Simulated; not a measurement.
# CH₈BNSi: one molecule under many settings, part 2 of 2

Gaussian basis; the settings change from run to run. Earlier steps stand in the parts before.

### 6 r2SCAN0/def2-SVP

This run has D3(BJ) with three-body dispersion.

in.yaml reads:

```yaml
crystal:
  periodic: [false, false, false]
  atoms:
    - {symbol: B, position_ang: [-0.446812, 0.945450, -0.343131]}
    - {symbol: C, position_ang: [0.163744, 0.476827, 0.955436]}
    - {symbol: N, position_ang: [-0.419986, -0.270518, 1.874994]}
    - {symbol: Si, position_ang: [0.440717, -0.547598, -1.443944]}
    - {symbol: H, position_ang: [0.087518, 1.908948, -0.836763]}
    - {symbol: H, position_ang: [-1.637632, 0.782902, -0.476679]}
    - {symbol: H, position_ang: [1.211987, 0.676810, 1.183863]}
    - {symbol: H, position_ang: [0.084375, -0.690536, 2.636953]}
    - {symbol: H, position_ang: [-1.392710, -0.512912, 1.771588]}
    - {symbol: H, position_ang: [0.091364, -0.330087, -2.875349]}
    - {symbol: H, position_ang: [-0.036670, -1.911115, -1.060061]}
    - {symbol: H, position_ang: [1.931207, -0.583372, -1.352803]}
basis:
  gaussian: {orbitals: def2-SVP}
hamiltonian: {xc: {name: r2SCAN0}, dispersion: d3bjatm}
output: {forces: true}
```

Started as:

```
> dft run in.yaml --threads 2 --pin off --events-out ev --progress --plain --max-ram 4352MiB
```

Standard output:

```text
Functional definition: r2SCAN0
  name "r2SCAN0"
  cite "Bursch, Neugebauer, Ehlert & Grimme, J. Chem. Phys. 156, 134105 (2022) doi:10.1063/5.0086040"
  cite "Furness, Kaplan, Ning, Perdew & Sun, J. Phys. Chem. Lett. 11, 8208 (2020) doi:10.1021/acs.jpclett.0c02405"
  cite "Furness, Kaplan, Ning, Perdew & Sun, J. Phys. Chem. Lett. 11, 9248 (2020) doi:10.1021/acs.jpclett.0c03077"
  parent r2scan
  parameter a = 0.25
  parameter k0 = 0.174
  parameter k1 = 0.065
  parameter a1 = 4.9479
  exchange = (1 - a)*r2scan_x(k0 = k0, k1 = k1, a1 = a1) + a*exact_x
  correlation = r2scan_c
1009 factors; integrals over basis functions are off by at most 1.3e-3 eV
mean field evaluation 1: about -11198.3445 eV, gradient 3.8e1 eV
mean field evaluation 2: about -11198.8007 eV, gradient 3.7e1 eV
mean field evaluation 4: about -11202.2427 eV, gradient 2.0e0 eV
mean field evaluation 8: about -11202.4279 eV, gradient 2.5e-1 eV
mean field evaluation 16: about -11202.4281 eV, gradient 2.7e-5 eV
mean field -11202.42806006 eV, -411.6816379289 hartree, gradient 2.7e-5 eV, S^2 0.000000; 0 other end points of the search recorded, 0 dependent functions left out
the calculation of the forces begins
reference -11202.42806872 eV, -411.6816382470 hartree; 20, 20 occupied and 80, 80 virtual orbitals, 1009 factors
Total energy: -11202.50708743 eV, -411.6845421309 hartree
Atom 0 at    -0.446812     0.945450    -0.343131 Å, force     0.025475    -0.040356    -0.085211 eV/Å
Atom 1 at     0.163744     0.476827     0.955436 Å, force    -0.103327    -0.076853     0.189010 eV/Å
Atom 2 at    -0.419986    -0.270518     1.874994 Å, force     0.094170     0.083532    -0.113928 eV/Å
Atom 3 at     0.440717    -0.547598    -1.443944 Å, force    -0.039710     0.038130    -0.001109 eV/Å
Atom 4 at     0.087518     1.908948    -0.836763 Å, force     0.076445     0.122532    -0.062585 eV/Å
Atom 5 at    -1.637632     0.782902    -0.476679 Å, force    -0.159348    -0.024141    -0.016272 eV/Å
Atom 6 at     1.211987     0.676810     1.183863 Å, force     0.155804     0.032768     0.024962 eV/Å
Atom 7 at     0.084375    -0.690536     2.636953 Å, force     0.047389    -0.051226     0.098780 eV/Å
Atom 8 at    -1.392710    -0.512912     1.771588 Å, force    -0.125125    -0.034753    -0.009366 eV/Å
Atom 9 at     0.091364    -0.330087    -2.875349 Å, force    -0.004294    -0.004367    -0.037740 eV/Å
Atom 10 at    -0.036670    -1.911115    -1.060061 Å, force    -0.002428    -0.041381     0.009102 eV/Å
Atom 11 at     1.931207    -0.583372    -1.352803 Å, force     0.034949    -0.003886     0.004358 eV/Å
Dipole moment:     0.048236    -0.333239     0.971549 e Å
```

Wall time 3 s (2 threads of AMD EPYC 7B13, shared host).

Largest force 0.229 eV/Å, dipole 4.94 D.

### 7 SPW92/aug-pcseg-2

in.yaml, as its differences from that of step 6:

```diff
@@ -16,4 +16,4 @@
 basis:
-  gaussian: {orbitals: def2-SVP}
-hamiltonian: {xc: {name: r2SCAN0}, dispersion: d3bjatm}
+  gaussian: {orbitals: aug-pcseg-2}
+hamiltonian: {xc: {name: SPW92}}
 output: {forces: true}
```

Same command.

Standard output:

```text
Functional definition: SPW92
  name "SPW92"
  cite "Dirac, Proc. Camb. Phil. Soc. 26, 376 (1930) doi:10.1017/S0305004100016108"
  cite "Slater, Phys. Rev. 81, 385 (1951) doi:10.1103/PhysRev.81.385"
  cite "Perdew & Wang, Phys. Rev. B 45, 13244 (1992) doi:10.1103/PhysRevB.45.13244"
  exchange = slater_x
  correlation = pw_c
1410 factors; their error is unknown
mean field evaluation 1: about -11135.8744 eV, gradient 7.4e1 eV
mean field evaluation 2: about -11105.0739 eV, gradient 1.3e2 eV
mean field evaluation 4: about -11148.3389 eV, gradient 1.9e1 eV
mean field evaluation 8: about -11149.5848 eV, gradient 1.3e-1 eV
mean field evaluation 16: about -11149.5422 eV, gradient 7.0e-3 eV
mean field -11149.54223323 eV, -409.7381196401 hartree, gradient 2.1e-5 eV, S^2 0.000000; 0 other end points of the search recorded, 0 dependent functions left out
the calculation of the forces begins
reference -11149.54230959 eV, -409.7381224462 hartree; 20, 20 occupied and 352, 352 virtual orbitals, 1410 factors
Total energy: -11149.54230959 eV, -409.7381224462 hartree
Atom 0 at    -0.446812     0.945450    -0.343131 Å, force     0.220171    -0.266190     0.303170 eV/Å
Atom 1 at     0.163744     0.476827     0.955436 Å, force    -0.354385    -0.022622    -0.430264 eV/Å
Atom 2 at    -0.419986    -0.270518     1.874994 Å, force     0.211331     0.299985    -0.309031 eV/Å
Atom 3 at     0.440717    -0.547598    -1.443944 Å, force    -0.133102     0.290238     0.242948 eV/Å
Atom 4 at     0.087518     1.908948    -0.836763 Å, force     0.084025     0.075084    -0.094879 eV/Å
Atom 5 at    -1.637632     0.782902    -0.476679 Å, force    -0.134944    -0.053292    -0.022451 eV/Å
Atom 6 at     1.211987     0.676810     1.183863 Å, force     0.332998     0.075878     0.052589 eV/Å
Atom 7 at     0.084375    -0.690536     2.636953 Å, force     0.262763    -0.203093     0.404714 eV/Å
Atom 8 at    -1.392710    -0.512912     1.771588 Å, force    -0.534848    -0.117389    -0.076216 eV/Å
Atom 9 at     0.091364    -0.330087    -2.875349 Å, force    -0.035723     0.029078    -0.150112 eV/Å
Atom 10 at    -0.036670    -1.911115    -1.060061 Å, force    -0.051313    -0.109831     0.060101 eV/Å
Atom 11 at     1.931207    -0.583372    -1.352803 Å, force     0.133028     0.002154     0.019432 eV/Å
Dipole moment:     0.030918    -0.319666     0.873323 e Å
```

Run time: 6.5 s. Hardware: 2 threads of AMD EPYC 7B13, shared host; peak memory 0.6 GiB.

Largest force 0.558 eV/Å, dipole 4.47 D.

### 8 r2SCAN50/def2-TZVPP

in.yaml, as its differences from that of step 7:

```diff
@@ -16,4 +16,3 @@
 basis:
-  gaussian: {orbitals: aug-pcseg-2}
-hamiltonian: {xc: {name: SPW92}}
-output: {forces: true}
+  gaussian: {orbitals: def2-TZVPP}
+hamiltonian: {xc: {name: r2SCAN50}}
```

Launched as before.

Standard output:

```text
Functional definition: r2SCAN50
  name "r2SCAN50"
  cite "Bursch, Neugebauer, Ehlert & Grimme, J. Chem. Phys. 156, 134105 (2022) doi:10.1063/5.0086040"
  cite "Furness, Kaplan, Ning, Perdew & Sun, J. Phys. Chem. Lett. 11, 8208 (2020) doi:10.1021/acs.jpclett.0c02405"
  cite "Furness, Kaplan, Ning, Perdew & Sun, J. Phys. Chem. Lett. 11, 9248 (2020) doi:10.1021/acs.jpclett.0c03077"
  parent r2scan
  parameter a = 0.5
  parameter k0 = 0.174
  parameter k1 = 0.065
  parameter a1 = 4.9479
  exchange = (1 - a)*r2scan_x(k0 = k0, k1 = k1, a1 = a1) + a*exact_x
  correlation = r2scan_c
1381 factors; their error is unknown
mean field evaluation 1: about -11204.5810 eV, gradient 4.0e1 eV
mean field evaluation 2: about -11206.1229 eV, gradient 3.1e1 eV
mean field evaluation 4: about -11208.4804 eV, gradient 1.9e0 eV
mean field evaluation 8: about -11208.4919 eV, gradient 1.1e-1 eV
mean field evaluation 16: about -11208.5579 eV, gradient 1.0e-4 eV
mean field -11208.55791590 eV, -411.9069059761 hartree, gradient 2.5e-5 eV, S^2 0.000000; 0 other end points of the search recorded, 0 dependent functions left out
reference -11208.55792452 eV, -411.9069062927 hartree; 20, 20 occupied and 227, 227 virtual orbitals, 1381 factors
Total energy: -11208.55792452 eV, -411.9069062927 hartree
```

It took 5.5 s on 2 threads of AMD EPYC 7B13, shared host.

### 9 rPW86-PBE/aug-cc-pVDZ

in.yaml, as its differences from that of step 8:

```diff
@@ -16,3 +16,4 @@
 basis:
-  gaussian: {orbitals: def2-TZVPP}
-hamiltonian: {xc: {name: r2SCAN50}}
+  gaussian: {orbitals: aug-cc-pVDZ}
+hamiltonian: {xc: {name: rPW86-PBE}}
+output: {forces: true}
```

Same command.

Standard output:

```text
Functional definition: rPW86-PBE
  name "rPW86-PBE"
  cite "Murray, Lee & Langreth, J. Chem. Theory Comput. 5, 2754 (2009) doi:10.1021/ct900365q"
  cite "Perdew, Burke & Ernzerhof, Phys. Rev. Lett. 77, 3865 (1996) doi:10.1103/PhysRevLett.77.3865"
  parent pbe
  exchange = rpw86_x
  correlation = pbe_c
1516 factors; their error is unknown
mean field evaluation 1: about -11214.0268 eV, gradient 6.9e1 eV
mean field evaluation 2: about -11187.2264 eV, gradient 1.2e2 eV
mean field evaluation 4: about -11225.9218 eV, gradient 1.7e1 eV
mean field evaluation 8: about -11226.8968 eV, gradient 8.1e-2 eV
mean field evaluation 16: about -11226.8340 eV, gradient 7.3e-5 eV
mean field -11226.83396909 eV, -412.5785385425 hartree, gradient 2.4e-5 eV, S^2 0.000000; 0 other end points of the search recorded, 0 dependent functions left out
the calculation of the forces begins
reference -11226.83420000 eV, -412.5785470284 hartree; 20, 20 occupied and 148, 148 virtual orbitals, 1516 factors
Total energy: -11226.83420000 eV, -412.5785470284 hartree
Atom 0 at    -0.446812     0.945450    -0.343131 Å, force    -0.117491     0.157391    -0.014167 eV/Å
Atom 1 at     0.163744     0.476827     0.955436 Å, force     0.311738     0.518679    -0.534228 eV/Å
Atom 2 at    -0.419986    -0.270518     1.874994 Å, force    -0.284161    -0.316389     0.484642 eV/Å
Atom 3 at     0.440717    -0.547598    -1.443944 Å, force     0.010333    -0.007196    -0.086896 eV/Å
Atom 4 at     0.087518     1.908948    -0.836763 Å, force     0.069910     0.185260    -0.097245 eV/Å
Atom 5 at    -1.637632     0.782902    -0.476679 Å, force    -0.215384    -0.016488    -0.024956 eV/Å
Atom 6 at     1.211987     0.676810     1.183863 Å, force     0.357827     0.075185     0.094106 eV/Å
Atom 7 at     0.084375    -0.690536     2.636953 Å, force     0.191519    -0.212508     0.388119 eV/Å
Atom 8 at    -1.392710    -0.512912     1.771588 Å, force    -0.454254    -0.142260     0.000346 eV/Å
Atom 9 at     0.091364    -0.330087    -2.875349 Å, force    -0.067917     0.040146    -0.308503 eV/Å
Atom 10 at    -0.036670    -1.911115    -1.060061 Å, force    -0.102253    -0.274921     0.082381 eV/Å
Atom 11 at     1.931207    -0.583372    -1.352803 Å, force     0.300132    -0.006899     0.016403 eV/Å
Dipole moment:     0.031427    -0.311469     0.895372 e Å
```

Wall time 8.5 s (2 threads of AMD EPYC 7B13, shared host).

Largest force 0.807 eV/Å, dipole 4.56 D.

### 10 All runs side by side

```csv
level,charge,multiplicity,geometry,functions,energy (eV),time
B3LYP5/STO-3G,0,1,shaken,32,-11074.147,0.5 s
B2PLYP/aug-cc-pVTZ,0,1,relaxed,372,-11205.787,94 s
B3LYP5/def2-SVP,1,2,relaxed,100,-11193.686,9 s
SPW92/def2-TZVPP,0,3,relaxed,247,-11145.659,4.5 s
r2SCAN0/def2-SVP,0,1,relaxed,100,-11202.507,3 s
SPW92/aug-pcseg-2,0,1,relaxed,372,-11149.542,6.5 s
r2SCAN50/def2-TZVPP,0,1,relaxed,247,-11208.558,5.5 s
rPW86-PBE/aug-cc-pVDZ,0,1,relaxed,168,-11226.834,8.5 s
```

### 11 Outcome

This closing draws on all 2 parts.

| quantity | value |
| --- | --- |
| runs | 8 |
| quickest | B3LYP5/STO-3G, 0.5 s |
| slowest | B2PLYP/aug-cc-pVTZ, 94 s |
| spread of total energies, same state and geometry | 77.3 eV |
| dipole, same state and geometry | 4.47 to 4.94 D |

In words: B2PLYP/aug-cc-pVTZ took 187 times as long as B3LYP5/STO-3G. The jobs differ in tasks and options as well as level. The totals spread over 77 eV; they can't be compared across methods or bases. At the PBE0-D4/def2-TZVP geometry and in the same state, runs without warnings or point charges leave forces up to 0.81 eV/Å (rPW86-PBE/aug-cc-pVDZ). At that geometry and state the dipole changes by 11 % between the lowest and highest value.
